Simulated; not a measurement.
# LaN3F: one candidate of a structure search

Where does this trial cell of LaN3F go when cell and atoms are let free?

Method: DFT PBE, scalar-relativistic, plane waves, PAW.

## (1) The starting structure

Symmetry: Pm-3m, No. 221, cubic system. The conventional cell has a = 4.098 Å, b = 4.098 Å, c = 4.098 Å, α = 90.00°, β = 90.00°, γ = 90.00°. La (site symmetry m-3m) is surrounded by 6 N at 2.05 Å. N (site symmetry 4/mmm) is surrounded by 2 La at 2.05 Å. F (site symmetry m-3m) has 12 N at 2.90 Å as nearest neighbours.

Coordinates:

```xyz
5
Lattice="4.0984 0.0000 0.0000 0.0000 4.0984 0.0000 0.0000 0.0000 4.0984" Properties=species:S:1:pos:R:3 pbc="T T T"
La    0.0000    0.0000    0.0000
N     2.0492    0.0000    0.0000
N     0.0000    2.0492    0.0000
N     0.0000    0.0000    2.0492
F     2.0492    2.0492    2.0492
```

A structure generator made this guess: species swapped into a database cell of Lu3PbC (Pm-3m, No. 221), with N on the Lu sites, F on the Pb sites and La on the C sites. The dimensions are guesses.

## (2) A first look at the guess

The input, input.yaml:

```yaml
crystal:
  lattice:
    - [4.0984064, 0.0, 0.0]
    - [0.0, 4.0984064, 0.0]
    - [0.0, 0.0, 4.0984064]
  atoms:
    - { symbol: La, position: [0.0, 0.0, 0.0] }
    - { symbol: "N", position: [0.5, 0.0, 0.0] }
    - { symbol: "N", position: [0.0, 0.5, 0.0] }
    - { symbol: "N", position: [0.0, 0.0, 0.5] }
    - { symbol: F, position: [0.5, 0.5, 0.5] }
basis:
  ecutwfc: 420
kpoints:
  mp_grid: { grid: [4, 4, 4] }
hamiltonian:
  xc: pbe
scf:
  occupations: { method: gaussian, width: 0.1 }
  lower_state_search: "off"
output:
  forces: true
  stress: true
  eigenvalues: true
```

Started as:

```bash
$ dft run input.yaml --threads 1 --pin off --max-ram 2560MiB --backend cpu --events-out ev --progress --plain --runs-dir out
```

The log of the run (excerpt; [...] marks lines left out):

```text
Warning: RAYON_NUM_THREADS=1 ignored (pool sized by the plan → 1); use --threads N
[...]
Pseudopotentials: kind: paw
Pseudopotential: La, paw, valence charge 11, recommended cutoff 420 eV (normal), La.paw
Pseudopotential: N, paw, valence charge 5, recommended cutoff 420 eV (normal), N.paw
Pseudopotential: F, paw, valence charge 7, recommended cutoff 420 eV (normal), F.paw
Functional definition: PBE
[...]
Crystal: 5 atoms, lattice volume = 68.841 Å³
Basis set: ecut = 420 eV, 1357 PW (Γ), exchange–correlation on 60×60×60 points (8 copies of the dense FFT grid, shifted against one another)
Bands: 22, of which v1, the nominal top of the filled ones, is band 17 counted from 1 (16 counted from 0)
Symmetry: 48 space group operations
Space group: Pm-3m (ITA 221), of the structure as read, at distance tolerance 4.1e-5 Å
k-points: 10 of 64
[...]
SCF iter   1: F=—  HF=-8198.276438 eV  |F-HF|=—  |Δ(HF+E_count)|=         —  Δρ=6.06e-2  dr2=3.68e0  ethr=1.77e-3  ⟨swp⟩=4.2  Hψ=932  notcnv=0
[...]
SCF iter   9: F=-8197.616776 eV  HF=-8197.616776 eV  |F-HF|=6.58e-8  |Δ(HF+E_count)|=   2.31e-8  Δρ=8.23e-6  dr2=6.97e-8  ethr=3.03e-10  ⟨swp⟩=8.2  Hψ=914  notcnv=0
[...]
SCF converged after 9 iterations
Free energy (F): -8197.616776 eV
[...]
E sigma→0 (E₀):  -8197.608226 eV
Entropy (-TS):   -0.017099 eV (-3.420 meV/atom)
Fermi energy:    5.410030 eV
[...]
--- Forces (eV/Å), atoms counted from 1 ---
  atom   1  La     0.00000000    -0.00000000    -0.00000000
  atom   2  N      0.00000000    -0.00000000     0.00000000
  atom   3  N      0.00000000    -0.00000000     0.00000000
  atom   4  N      0.00000000     0.00000000    -0.00000000
  atom   5  F      0.00000000    -0.00000000     0.00000000
[...]
--- Stress (GPa, compression-positive) ---
       10.804273      -0.000000       0.000000
       -0.000000      10.804273       0.000000
        0.000000       0.000000      10.804273
  P = ⅓ Tr σ = 10.8043 GPa (108.043 kbar)
--- Band table (eV; the first three rows and the last of 10) ---
  k-point 0: bands = ["-24.3195", "-13.9565", "-9.3555", "-9.3555", "-9.3555", "-7.6545", "-7.6545", "-6.0542", "3.7561", "3.7561", "3.7561", "4.8298", "4.8298", "4.8298", "5.4771", "5.4771", "5.4771", "8.4234", "8.4234", "8.4234", "11.6192", "11.6192"]
[...]
```

It took 2.1 s on 1 thread of Intel Xeon at 2.70GHz, shared host; peak memory 0.34 GiB.

From the probe: pressure 10.8 GPa, largest force 0.00 eV/Å, gap on this mesh none (metal). A cheap, loose relaxation comes first.

## (3) A loose first relaxation

input.yaml: that of step 2 with these lines changed.

```diff
@@ -24 +24,6 @@
   eigenvalues: true
+relax:
+  adjacent_minimum: "off"
+  f_tol: 0.04
+  max_steps: 70
+  cell: { stress_tol: 0.4 }
```

Started as:

```bash
$ dft run input.yaml --threads 1 --pin off --max-ram 2560MiB --backend cpu --events-out ev --progress --plain --runs-dir out
```

The log of the run:

```text
Warning: RAYON_NUM_THREADS=1 ignored (pool sized by the plan → 1); use --threads N
Engine: dft, x86_64-unknown-linux-gnu
[... 5 set-up lines as earlier in the session ...]
  parameter kappa = 0.804
  parameter beta = 0.06672455060314922
  exchange = pbe_x(kappa = kappa, mu = beta*pi^2/3)
  correlation = pbe_c(beta = beta)
Crystal: 5 atoms, lattice volume = 68.841 Å³
Basis set: ecut = 420 eV, 1357 PW (Γ), exchange–correlation on 60×60×60 points (8 copies of the dense FFT grid, shifted against one another)
Bands: 22, of which v1, the nominal top of the filled ones, is band 17 counted from 1 (16 counted from 0)
[... 2 set-up lines as earlier in the session ...]
k-points: 10 of 64
Non-local potential: La, projectors of the file, l = 0: 3, l = 1: 2, l = 2: 2, l = 3: 3
Non-local potential: N, projectors of the file, l = 0: 2, l = 1: 2, l = 2: 1
Non-local potential: F, projectors of the file, l = 0: 2, l = 1: 2, l = 2: 1
PAW form: soft (Blöchl's): semilocal exchange-correlation on the pseudo side does not see the compensation charge
PAW one-centre angular grid: La, 590 points (default); XC on 64 Gauss nodes
PAW one-centre angular grid: N, 110 points (default); XC on 64 Gauss nodes
PAW one-centre angular grid: F, 110 points (default); XC on 64 Gauss nodes
Initial density: superposition of atomic densities (neutral atoms: chi_scale 0, normalization atom), corrected by the library's trained network
Initial wavefunctions: pseudopotential atomic-orbital guess
Functional: x = pbe(κ = 0.804, μ = 0.2195149727645171), c = pbe(β = 0.06672455060314922)
SCF iter   1: F=—  HF=-8198.276438 eV  |F-HF|=—  |Δ(HF+E_count)|=         —  Δρ=6.06e-2  dr2=3.68e0  ethr=1.77e-3  ⟨swp⟩=4.2  Hψ=932  notcnv=0
preconditioner: auto → LDOS  [insulator: Δε(μ)=0.252 eV  Ē_g=10.496 eV  σ=0.100 eV  W_gap=0.56  n_scr=18 (ndim 8)  ℏωp=24.9 eV  f_vac=0.033  D(μ)=3.04/eV (n_scr^D=26)  ε∞_Penn≈6.6  β→1.0]
SCF iter   2: F=—  HF=-8197.706500 eV  |F-HF|=—  |Δ(HF+E_count)|=   5.70e-1  Δρ=5.45e-2  dr2=2.32e0  ethr=1.77e-3  ⟨swp⟩=2.8  Hψ=508  notcnv=0  defer=11
SCF iter   3: F=—  HF=-8197.689592 eV  |F-HF|=—  |Δ(HF+E_count)|=   1.69e-2  Δρ=2.79e-2  dr2=7.47e-1  ethr=1.77e-3  ⟨swp⟩=2.5  Hψ=417  notcnv=0  defer=6
SCF iter   4: F=—  HF=-8197.625526 eV  |F-HF|=—  |Δ(HF+E_count)|=   6.41e-2  Δρ=1.02e-2  dr2=9.64e-2  ethr=1.77e-3  ⟨swp⟩=2.0  Hψ=258  notcnv=0  defer=8
SCF iter   5: F=—  HF=-8197.617375 eV  |F-HF|=—  |Δ(HF+E_count)|=   8.15e-3  Δρ=3.60e-3  dr2=1.19e-2  ethr=2.92e-4  ⟨swp⟩=2.1  Hψ=283  notcnv=0  defer=9
SCF iter   6: F=—  HF=-8197.616730 eV  |F-HF|=—  |Δ(HF+E_count)|=   6.45e-4  Δρ=6.55e-4  dr2=3.17e-4  ethr=3.61e-5  ⟨swp⟩=1.0  Hψ=246  notcnv=0  defer=9
SCF iter   7: F=—  HF=-8197.616703 eV  |F-HF|=—  |Δ(HF+E_count)|=   2.68e-5  Δρ=1.02e-4  dr2=6.24e-6  ethr=9.59e-7  ⟨swp⟩=1.7  Hψ=218  notcnv=0  defer=9
SCF iter   8: F=—  HF=-8197.616776 eV  |F-HF|=—  |Δ(HF+E_count)|=   7.25e-5  Δρ=2.31e-5  dr2=5.47e-7  ethr=1.89e-8  ⟨swp⟩=2.0  Hψ=346  notcnv=0  defer=9
SCF iter   9: F=-8197.616776 eV  HF=-8197.616776 eV  |F-HF|=6.58e-8  |Δ(HF+E_count)|=   2.31e-8  Δρ=8.23e-6  dr2=6.97e-8  ethr=3.03e-10  ⟨swp⟩=8.2  Hψ=914  notcnv=0
SCF 1 converged in 9 iterations: F = -8197.616776 eV  dr2 = 6.97e-8
relax step   1: F+E_penalty+E_count = -8197.61677591 eV  Δ(F+E_penalty+E_count) = +0.000e0 eV  max|allowed force component| = 9.440e-30 eV/Å  Δτ_max = 0.0000 Å  P = +10.804 GPa  Ω = 68.841 Å³  (9 SCF iters, dr2 threshold 1.00e-7 eV, accepted)
Crystal: 5 atoms, lattice volume = 74.729 Å³
Basis set: ecut = 420 eV, 1419 PW (Γ), exchange–correlation on 60×60×60 points (8 copies of the dense FFT grid, shifted against one another)
Initial density: handed on by an earlier stage of this run
Initial wavefunctions: those handed on with the density
SCF iter   1: F=—  HF=-8198.082897 eV  |F-HF|=—  |Δ(HF+E_count)|=         —  Δρ=4.05e-2  dr2=1.66e0  ethr=3.10e-3  ⟨swp⟩=9.5  Hψ=1211  notcnv=0
preconditioner: auto → LDOS  [metal: Δε(μ)=0.112 eV  Ē_g=9.804 eV  σ=0.100 eV  W_gap=0.45  n_scr=18 (ndim 8)  ℏωp=23.9 eV  f_vac=0.026  D(μ)=2.76/eV (n_scr^D=18)  β→1.0]
SCF iter   2: F=—  HF=-8198.065072 eV  |F-HF|=—  |Δ(HF+E_count)|=   1.78e-2  Δρ=8.13e-2  dr2=6.21e0  ethr=3.10e-3  ⟨swp⟩=2.0  Hψ=364  notcnv=0  defer=8  recentre
SCF iter   3: F=—  HF=-8197.955346 eV  |F-HF|=—  |Δ(HF+E_count)|=   1.10e-1  Δρ=2.70e-2  dr2=7.56e-1  ethr=3.10e-3  ⟨swp⟩=2.2  Hψ=340  notcnv=0  defer=3
SCF iter   4: F=—  HF=-8197.883540 eV  |F-HF|=—  |Δ(HF+E_count)|=   7.18e-2  Δρ=3.25e-3  dr2=8.51e-3  ethr=2.29e-3  ⟨swp⟩=1.7  Hψ=285  notcnv=0  defer=1
SCF iter   5: F=—  HF=-8197.883687 eV  |F-HF|=—  |Δ(HF+E_count)|=   1.47e-4  Δρ=3.45e-3  dr2=1.29e-2  ethr=2.58e-5  ⟨swp⟩=2.2  Hψ=319  notcnv=0  defer=3
SCF iter   6: F=—  HF=-8197.883094 eV  |F-HF|=—  |Δ(HF+E_count)|=   5.93e-4  Δρ=1.82e-3  dr2=3.43e-3  ethr=2.58e-5  ⟨swp⟩=1.0  Hψ=212  notcnv=0  defer=4
SCF iter   7: F=—  HF=-8197.882876 eV  |F-HF|=—  |Δ(HF+E_count)|=   2.18e-4  Δρ=3.85e-5  dr2=1.39e-6  ethr=1.04e-5  ⟨swp⟩=1.0  Hψ=212  notcnv=0  defer=4
SCF iter   8: F=—  HF=-8197.882997 eV  |F-HF|=—  |Δ(HF+E_count)|=   1.20e-4  Δρ=3.09e-5  dr2=8.13e-7  ethr=1.52e-9  ⟨swp⟩=7.6  Hψ=1154  notcnv=0
SCF iter   9: F=-8197.882997 eV  HF=-8197.882997 eV  |F-HF|=1.53e-7  |Δ(HF+E_count)|=   3.73e-8  Δρ=1.38e-5  dr2=1.62e-7  ethr=1.52e-9  ⟨swp⟩=3.4  Hψ=653  notcnv=0
the search or the solves at the SCF's close seem to have found levels that the self-consistency loop had missed (the run counts 1). By its estimate they hold under 1e-12 electrons; where the run keeps them, the occupations were computed again with them
SCF 2 converged in 9 iterations: F = -8197.882997 eV  dr2 = 1.62e-7
relax step   2: F+E_penalty+E_count = -8197.88299671 eV  Δ(F+E_penalty+E_count) = -2.662e-1 eV  max|allowed force component| = 2.549e-30 eV/Å  Δτ_max = 0.0000 Å  P = +4.851 GPa  Ω = 74.729 Å³  energy of the carried Pulay correction = -1.858e-2 eV  (9 SCF iters, dr2 threshold 5.00e-7 eV, accepted)
Crystal: 5 atoms, lattice volume = 80.320 Å³
Basis set: ecut = 420 eV, 1551 PW (Γ), exchange–correlation on 60×60×60 points (8 copies of the dense FFT grid, shifted against one another)
SCF iter   1: F=—  HF=-8198.113104 eV  |F-HF|=—  |Δ(HF+E_count)|=         —  Δρ=3.62e-2  dr2=1.47e0  ethr=3.10e-3  ⟨swp⟩=10.2  Hψ=1338  notcnv=0
preconditioner: auto → LDOS  [metal: Δε(μ)=0.067 eV  Ē_g=9.527 eV  σ=0.100 eV  W_gap=0.33  n_scr=18 (ndim 8)  ℏωp=23.1 eV  f_vac=0.038  D(μ)=3.22/eV (n_scr^D=26)  β→1.0]
SCF iter   2: F=—  HF=-8197.966688 eV  |F-HF|=—  |Δ(HF+E_count)|=   1.46e-1  Δρ=2.07e-2  dr2=3.91e-1  ethr=3.10e-3  ⟨swp⟩=2.0  Hψ=337  notcnv=0  defer=5
SCF iter   3: F=—  HF=-8197.961747 eV  |F-HF|=—  |Δ(HF+E_count)|=   4.94e-3  Δρ=8.73e-3  dr2=8.48e-2  ethr=1.19e-3  ⟨swp⟩=1.4  Hψ=227  notcnv=0  defer=5
SCF iter   4: F=—  HF=-8197.956325 eV  |F-HF|=—  |Δ(HF+E_count)|=   5.42e-3  Δρ=1.18e-3  dr2=1.29e-3  ethr=2.57e-4  ⟨swp⟩=1.1  Hψ=266  notcnv=0  defer=4
SCF iter   5: F=—  HF=-8197.956254 eV  |F-HF|=—  |Δ(HF+E_count)|=   7.14e-5  Δρ=7.36e-4  dr2=5.81e-4  ethr=3.91e-6  ⟨swp⟩=1.7  Hψ=257  notcnv=0  defer=4
SCF iter   6: F=—  HF=-8197.956226 eV  |F-HF|=—  |Δ(HF+E_count)|=   2.78e-5  Δρ=1.53e-4  dr2=2.27e-5  ethr=1.76e-6  ⟨swp⟩=1.0  Hψ=215  notcnv=0  defer=4
SCF iter   7: F=—  HF=-8197.956400 eV  |F-HF|=—  |Δ(HF+E_count)|=   1.74e-4  Δρ=2.63e-5  dr2=7.76e-7  ethr=6.87e-8  ⟨swp⟩=1.0  Hψ=217  notcnv=0  defer=4
SCF iter   8: F=-8197.956400 eV  HF=-8197.956400 eV  |F-HF|=1.50e-8  |Δ(HF+E_count)|=   2.22e-8  Δρ=3.74e-6  dr2=1.58e-8  ethr=1.52e-9  ⟨swp⟩=7.3  Hψ=1090  notcnv=0
SCF 3 converged in 8 iterations: F = -8197.956400 eV  dr2 = 1.58e-8
relax step   3: F+E_penalty+E_count = -8197.95640033 eV  Δ(F+E_penalty+E_count) = -7.340e-2 eV  max|allowed force component| = 5.565e-29 eV/Å  Δτ_max = 0.0000 Å  P = +0.482 GPa  Ω = 80.320 Å³  energy of the carried Pulay correction = -3.486e-2 eV  (8 SCF iters, dr2 threshold 5.00e-7 eV, accepted)
[... 10 lines left out ...]
relax step   4: F+E_penalty+E_count = -8197.95562587 eV  Δ(F+E_penalty+E_count) = +7.745e-4 eV  max|allowed force component| = 2.104e-30 eV/Å  Δτ_max = 0.0000 Å  P = +0.047 GPa  Ω = 80.989 Å³  energy of the carried Pulay correction = -3.673e-2 eV  (5 SCF iters, dr2 threshold 5.00e-7 eV, accepted)
[... 10 lines left out ...]
relax step   5: F+E_penalty+E_count = -8198.04692890 eV  Δ(F+E_penalty+E_count) = -9.130e-2 eV  max|allowed force component| = 1.394e-30 eV/Å  Δτ_max = 0.0000 Å  P = +1.706 GPa  Ω = 80.989 Å³  stress off target by 1.71e0 GPa  SCF on the basis re-selected at this cell (its energy is not comparable with the rows above)  (6 SCF iters)
[... 12 lines left out ...]
relax step   6: F+E_penalty+E_count = -8198.05841619 eV  Δ(F+E_penalty+E_count) = -1.149e-2 eV  max|allowed force component| = 4.207e-30 eV/Å  Δτ_max = 0.0000 Å  P = +0.807 GPa  Ω = 83.759 Å³  energy of the carried Pulay correction = -9.324e-3 eV  (6 SCF iters, dr2 threshold 5.00e-7 eV, accepted)
[... 11 lines left out ...]
relax step   7: F+E_penalty+E_count = -8198.05563933 eV  Δ(F+E_penalty+E_count) = +2.777e-3 eV  max|allowed force component| = 9.006e-30 eV/Å  Δτ_max = 0.0000 Å  P = +0.246 GPa  Ω = 86.413 Å³  energy of the carried Pulay correction = -2.077e-2 eV  (6 SCF iters, dr2 threshold 5.00e-7 eV, accepted)
iter 1 solved again at ethr=5.50e-7 eV; its pass at ethr=3.10e-3 eV (dr2=1.81e-4 eV) is discarded
SCF iter   1: F=—  HF=-8198.077295 eV  |F-HF|=—  |Δ(HF+E_count)|=         —  Δρ=5.42e-4  dr2=4.39e-5  ethr=5.50e-7  ⟨swp⟩=3.0  Hψ=1510  notcnv=0
preconditioner: auto → LDOS  [metal: Δε(μ)=0.088 eV  Ē_g=9.193 eV  σ=0.100 eV  W_gap=0.46  n_scr=18 (ndim 8)  ℏωp=22.2 eV  f_vac=0.033  D(μ)=6.56/eV (n_scr^D=80)  β→1.0]
SCF iter   2: F=—  HF=-8198.077597 eV  |F-HF|=—  |Δ(HF+E_count)|=   3.02e-4  Δρ=2.89e-4  dr2=5.75e-5  ethr=1.33e-7  ⟨swp⟩=2.0  Hψ=378  notcnv=0
SCF iter   3: F=—  HF=-8198.077595 eV  |F-HF|=—  |Δ(HF+E_count)|=   2.14e-6  Δρ=8.56e-5  dr2=7.06e-6  ethr=1.33e-7  ⟨swp⟩=1.0  Hψ=220  notcnv=0
SCF iter   4: F=—  HF=-8198.077600 eV  |F-HF|=—  |Δ(HF+E_count)|=   5.03e-6  Δρ=1.44e-5  dr2=1.69e-7  ethr=2.14e-8  ⟨swp⟩=1.0  Hψ=220  notcnv=0
SCF iter   5: F=—  HF=-8198.077596 eV  |F-HF|=—  |Δ(HF+E_count)|=   3.78e-6  Δρ=1.56e-6  dr2=6.51e-10  ethr=9.70e-12  ⟨swp⟩=3.8  Hψ=853  notcnv=0
SCF iter   6: F=-8198.077596 eV  HF=-8198.077596 eV  |F-HF|=2.00e-11  |Δ(HF+E_count)|=  9.46e-11  Δρ=2.43e-7  dr2=5.51e-11  ethr=1.97e-12  ⟨swp⟩=2.1  Hψ=681  notcnv=0
SCF 8 converged in 6 iterations: F = -8198.077596 eV  dr2 = 5.51e-11
relax step   8: F+E_penalty+E_count = -8198.07759640 eV  Δ(F+E_penalty+E_count) = -2.196e-2 eV  max|allowed force component| = 6.207e-30 eV/Å  Δτ_max = 0.0000 Å  P = +0.318 GPa  Ω = 86.413 Å³  stress off target by 3.18e-1 GPa  SCF on the basis re-selected at this cell (its energy is not comparable with the rows above)  (6 SCF iters)
basis re-selected at this cell: Δ(F+E_penalty+E_count) = -2.196e-2 eV, ΔP = +0.072 GPa vs the last step (what re-selecting the basis moved, of the pressure what is left beyond the Pulay correction that the steps carried, after the strain that the cell walked since its last selection, with what the two solves' SCF thresholds leave and, on support functions, any second-order correction that the steps lacked; it is no measure of the basis error at this ecutwfc). This SCF's stress stands 3.18e-1 GPa from its target on what of the cell is left free (relax.cell.stress_tol is 4.00e-1 GPa) and its largest allowed force component is 6.21e-30 eV/Å (relax.f_tol is 4.00e-2 eV/Å): within both
SCF converged after 6 iterations
Free energy (F): -8198.077596 eV
Harris-Foulkes:  -8198.077596 eV  (|F-HF|=2.00e-11)
Internal energy: -8198.044794 eV  (E = F + TS)
E sigma→0 (E₀):  -8198.061195 eV
Entropy (-TS):   -0.032802 eV (-6.560 meV/atom)
Fermi energy:    3.004936 eV
--- Per-component energies (eV) ---
  E_band       = -168.143021
  E_kinetic    = 766.782757
  E_local      = -1733.394378  (includes V_loc(G=0)·N_el)
  E_nonlocal   = 313.348519
  E_hartree    = 566.522284
  E_xc         = -390.445525
  E_vxc        = -466.712704  (∫ρ·V_xc dr)
  E_paw        = -5994.616477  (= ΣΔE_a)
  E_vpaw       = -181.213895  (= ΣTr[D̂ρ^β])
  E_aug_tail   = 0.002252  (compensation charges beyond the density's cutoff)
  E_ewald      = -1726.244226
  E_smearing   = -0.032802  (= −TS)
  E_closure    = 0.000000  (closes the sum)
  Σ components = -8198.077596   (vs F -8198.077596, Δ=0.00e0)
--- Forces (eV/Å), atoms counted from 1 ---
  atom   1  La    -0.00000000     0.00000000     0.00000000
  atom   2  N     -0.00000000     0.00000000     0.00000000
  atom   3  N     -0.00000000     0.00000000     0.00000000
  atom   4  N      0.00000000    -0.00000000     0.00000000
  atom   5  F      0.00000000    -0.00000000     0.00000000
  max |Σ_I F_I| component: 5.78e-30 eV/Å
--- Stress (GPa, compression-positive) ---
        0.317649       0.000000       0.000000
        0.000000       0.317649      -0.000000
        0.000000      -0.000000       0.317649
  P = ⅓ Tr σ = 0.3176 GPa (3.176 kbar)
--- Band table (eV; the first three rows and the last of 10) ---
  k-point 0: bands = ["-26.4561", "-16.2627", "-11.0209", "-11.0209", "-11.0209", "-9.4795", "-9.4795", "-8.8524", "1.8117", "1.8117", "1.8117", "2.7306", "2.7306", "2.7306", "3.0588", "3.0588", "3.0588", "4.5757", "4.5757", "4.5757", "8.8518", "9.0216"]
  k-point 1: bands = ["-26.4399", "-16.2620", "-12.2351", "-11.0023", "-11.0023", "-9.4727", "-9.0969", "-7.1860", "1.7610", "1.7610", "1.9151", "2.3516", "2.5932", "2.5932", "2.6376", "2.9589", "2.9589", "3.2682", "4.4654", "4.4654", "8.8275", "9.0018"]
  k-point 2: bands = ["-26.4235", "-16.2617", "-12.8642", "-10.9835", "-10.9835", "-9.4658", "-9.0828", "-5.3103", "0.5367", "1.6418", "1.6418", "2.3016", "2.4813", "2.5476", "2.6142", "2.6142", "2.7914", "2.7914", "4.3893", "4.3893", "8.8123", "8.9997"]
  k-point 9: bands = ["-26.3585", "-16.2502", "-12.8157", "-12.8157", "-12.8157", "-5.2520", "-5.2520", "-5.2520", "-0.1156", "-0.1156", "0.3516", "0.3516", "0.3516", "2.1396", "2.7888", "2.7888", "2.7888", "3.7568", "3.7568", "3.7568", "8.6830", "8.7159"]
--- Relaxed structure (6 steps of the walk, 6 accepted, 2 SCFs on fresh bases) ---
  F+E_penalty+E_count = -8198.07759640 eV   max|allowed force component| = 6.207e-30 eV/Å   (the final SCF, on the basis selected at the relaxed cell)
  cell:  # Å, volume = 86.4128 Å³
    - [4.421056020338496, 2.5037089277034066e-33, -1.6691392851356043e-33]
    - [-5.777789833161707e-34, 4.421056020338496, 0.0]
    - [-6.4197664812907865e-34, 0.0, 4.421056020338496]
  atoms:
    - { symbol: La, position: [1.8601065763230065e-36, -4.405515576331772e-37, 1.4685051915995017e-37] }
    - { symbol: N, position: [0.5, 5.384519035017507e-37, -3.4265121141241114e-37] }
    - { symbol: N, position: [7.587276824193465e-37, 0.5, -3.4265121140349062e-37] }
    - { symbol: N, position: [3.695738065886266e-36, -3.867063671646714e-36, 0.5] }
    - { symbol: F, position: [0.5, 0.5, 0.5] }
```

Wall time 17 s (1 thread of Intel Xeon at 2.70GHz, shared host); peak memory 0.38 GiB.

Relaxation path:

```csv
step,energy from step 1 (eV/cell),largest force component (eV/Å),pressure (GPa),volume (Å³)
1,0.0000,0.0000,10.80,68.84
2,-0.2662,0.0000,4.85,74.73
3,-0.3396,0.0000,0.48,80.32
4,-0.3389,0.0000,0.05,80.99
5,-0.4302,0.0000,1.71,80.99
6,-0.4416,0.0000,0.81,83.76
7,-0.4389,0.0000,0.25,86.41
8,-0.4608,0.0000,0.32,86.41
```

Step 1 is the start. Steps 5, 8 each repeat the geometry before them on a plane-wave basis chosen anew, so the energy can jump there without any move. The walk judges its steps with a correction for the finite basis (Pulay term) that this column leaves out, so accepted steps can climb here and lower ones be refused.

|  | before | after | change |
| --- | --- | --- | --- |
| a (Å) | 4.098 | 4.421 | +7.9 % |
| b (Å) | 4.098 | 4.421 | +7.9 % |
| c (Å) | 4.098 | 4.421 | +7.9 % |
| volume (Å³/atom) | 13.77 | 17.28 | +25.5 % |
| shortest distance (Å) | 2.049 | 2.211 | +7.9 % |
| space group (0.01 Å) | Pm-3m | Pm-3m | same |

The run keeps the 48 symmetry operations of the start, so it could not have lowered the symmetry.

[end of part 1 of 2]
